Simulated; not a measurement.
# RbNdF4: from a guess to a relaxed structure

The task: take a trial cell of RbNdF4 to zero force and stress.

Method: DFT PBE, scalar-relativistic, plane waves, PAW; 4f electrons in the core of a trivalent norm-conserving potential.

### 1 Starting point

Symmetry: F-43m, No. 216, cubic system. Conventional cell: a = 7.804 Å, b = 7.804 Å, c = 7.804 Å, α = 90.00°, β = 90.00°, γ = 90.00°. Around Rb (site symmetry -43m) lie 12 F at 3.23 Å and 4 Nd at 3.38 Å. Nd (site symmetry -43m) has 12 F at 3.24 Å and 4 Rb at 3.38 Å in its first shell of neighbours. F (site symmetry 3m) is surrounded by 6 F at 2.76 Å and 3 Rb at 3.23 Å and 3 Nd at 3.24 Å.

As a file:

```cif
data_structure
_symmetry_space_group_name_H-M 'F-43m'
_symmetry_Int_Tables_number 216
_cell_length_a 7.8039
_cell_length_b 7.8039
_cell_length_c 7.8039
_cell_angle_alpha 90.000
_cell_angle_beta 90.000
_cell_angle_gamma 90.000
_cell_volume 475.26
loop_
_atom_site_label
_atom_site_type_symbol
_atom_site_symmetry_multiplicity
_atom_site_Wyckoff_symbol
_atom_site_fract_x
_atom_site_fract_y
_atom_site_fract_z
_atom_site_occupancy
Rb1 Rb 4 d 0.25000 0.25000 0.75000 1
Nd1 Nd 4 b 0.50000 0.00000 0.00000 1
F1 F 16 e 0.12486 0.37514 0.37514 1
```

Recipe of the guess: species swapped into a database cell of SmDyFe4 (F-43m, No. 216), with Nd on the Sm sites, Rb on the Dy sites and F on the Fe sites. Lengths come from tabulated atomic sizes and are only a guess.

### 2 The guess as it stands, on a coarse mesh

File input.yaml:

```yaml
crystal:
  lattice:
    - [0.0, 3.90193358, 3.90193358]
    - [3.90193358, 0.0, 3.90193358]
    - [3.90193358, 3.90193358, 0.0]
  atoms:
    - { symbol: Rb, position: [0.25, 0.25, 0.25] }
    - { symbol: Nd, position: [0.5, 0.5, 0.5] }
    - { symbol: F, position: [0.8751439, 0.37456831, 0.8751439] }
    - { symbol: F, position: [0.8751439, 0.8751439, 0.8751439] }
    - { symbol: F, position: [0.8751439, 0.8751439, 0.37456831] }
    - { symbol: F, position: [0.37456831, 0.8751439, 0.8751439] }
basis:
  ecutwfc: 660
kpoints:
  mp_grid: { grid: [4, 4, 4] }
hamiltonian:
  xc: pbe
  pseudopotentials:
    kind: paw
    paw: { Nd: "pseudopotentials/pbe/nc/lanthanide_3plus/Nd.nc.paw" }
scf:
  occupations: { method: gaussian, width: 0.1 }
  lower_state_search: "off"
output:
  forces: true
  stress: true
  eigenvalues: true
```

On the command line:

```console
$ dft run input.yaml --threads 1 --pin off --max-ram 2560MiB --backend cpu --events-out ev --progress --plain --runs-dir out
```

The program printed, cut to the lines that bear on the results:

```text
Warning: RAYON_NUM_THREADS=1 ignored (pool sized by the plan → 1); use --threads N
Nd: read from a norm-conserving record beside PAW files; such a site has no one-centre terms, and under a hybrid no exact exchange with its core (scaled_semilocal), whatever hamiltonian.pseudopotentials.frozen_core_exchange says
[...]
Pseudopotentials: kind: paw
Pseudopotential: Rb, paw, valence charge 9, recommended cutoff 420 eV (normal), Rb.paw
Pseudopotential: Nd, nc, valence charge 11, recommended cutoff 653.07327 eV (normal), <dir>
Pseudopotential: F, paw, valence charge 7, recommended cutoff 420 eV (normal), F.paw
Functional definition: PBE
[...]
Crystal: 6 atoms, lattice volume = 118.815 Å³
[...]
SCF converged after 12 iterations
Free energy (F): -7540.619519 eV
[...]
E sigma→0 (E₀):  -7540.619519 eV
Fermi energy:    5.242384 eV
[...]
--- Forces (eV/Å), atoms counted from 1 ---
  atom   1  Rb    -0.00000000     0.00000000     0.00000000
  atom   2  Nd     0.00000000    -0.00000000    -0.00000000
  atom   3  F      0.13495839    -0.13495839     0.13495839
  atom   4  F     -0.13495839    -0.13495839    -0.13495839
  atom   5  F      0.13495839     0.13495839    -0.13495839
  atom   6  F     -0.13495839     0.13495839     0.13495839
[...]
--- Stress (GPa, compression-positive) ---
      -11.653516      -0.000000      -0.000000
       -0.000000     -11.653516       0.000000
       -0.000000       0.000000     -11.653516
  P = ⅓ Tr σ = -11.6535 GPa (-116.535 kbar)
--- Band table (eV; the first three rows and the last of 8) ---
[...]
```

Wall time 5.4 s (1 thread of Arm Neoverse V2, shared host); peak memory 0.36 GiB.

Read-out: pressure -11.7 GPa, largest force 0.23 eV/Å, gap on this mesh 1.31 eV. A guess like this is first relaxed loosely on the coarse mesh.

[end of part 1 of 3]
